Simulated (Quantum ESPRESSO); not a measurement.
**In3As: equation of state with LDA**

Crystal: In3As.

```
In As
1.0
     4.67168    0.00000    0.00000
     0.00000    4.67168    0.00000
     0.00000    0.00000    4.67168
In As
3 1
Direct
  0.50000 0.50000 0.00000
  0.50000 0.00000 0.50000
  0.00000 0.50000 0.50000
  0.00000 0.00000 0.00000
```

The cell comes from a database or a generator and needn't be the stable form of this composition.

* Program: Quantum ESPRESSO 7.5
* Task: equation of state
* Functional: LDA
* Potentials or basis: GBRV 1.5 LDA
* Cutoff: 762 eV
* Density cutoff: 6095 eV
* k mesh: 6 × 6 × 6
* Occupations: fermi-dirac, width 0.05 eV
* Spin: no spin polarisation
* Form of the LDA correlation: PZ81
* Mixing beta: 0.5
* Most SCF iterations: 120
* SCF threshold: 8e-10 Ry

```json
{"Equilibrium volume": "23.39 Å³/atom (rough: see the caveat)", "Bulk modulus": "56 GPa (rough)"}
```

Energy against volume, from the lowest point:
```tsv
volume (Å³/atom)	energy (meV/atom)
23.960	0.00
24.470	5.64
24.980	14.22
25.489	25.34
25.999	38.70
26.509	54.03
27.019	71.02
```

All runs of the series together: 4.7 min on 2 threads of Arm Neoverse V2, on a shared host.

Caveat: the minimum lies near or beyond the end of the volumes run.
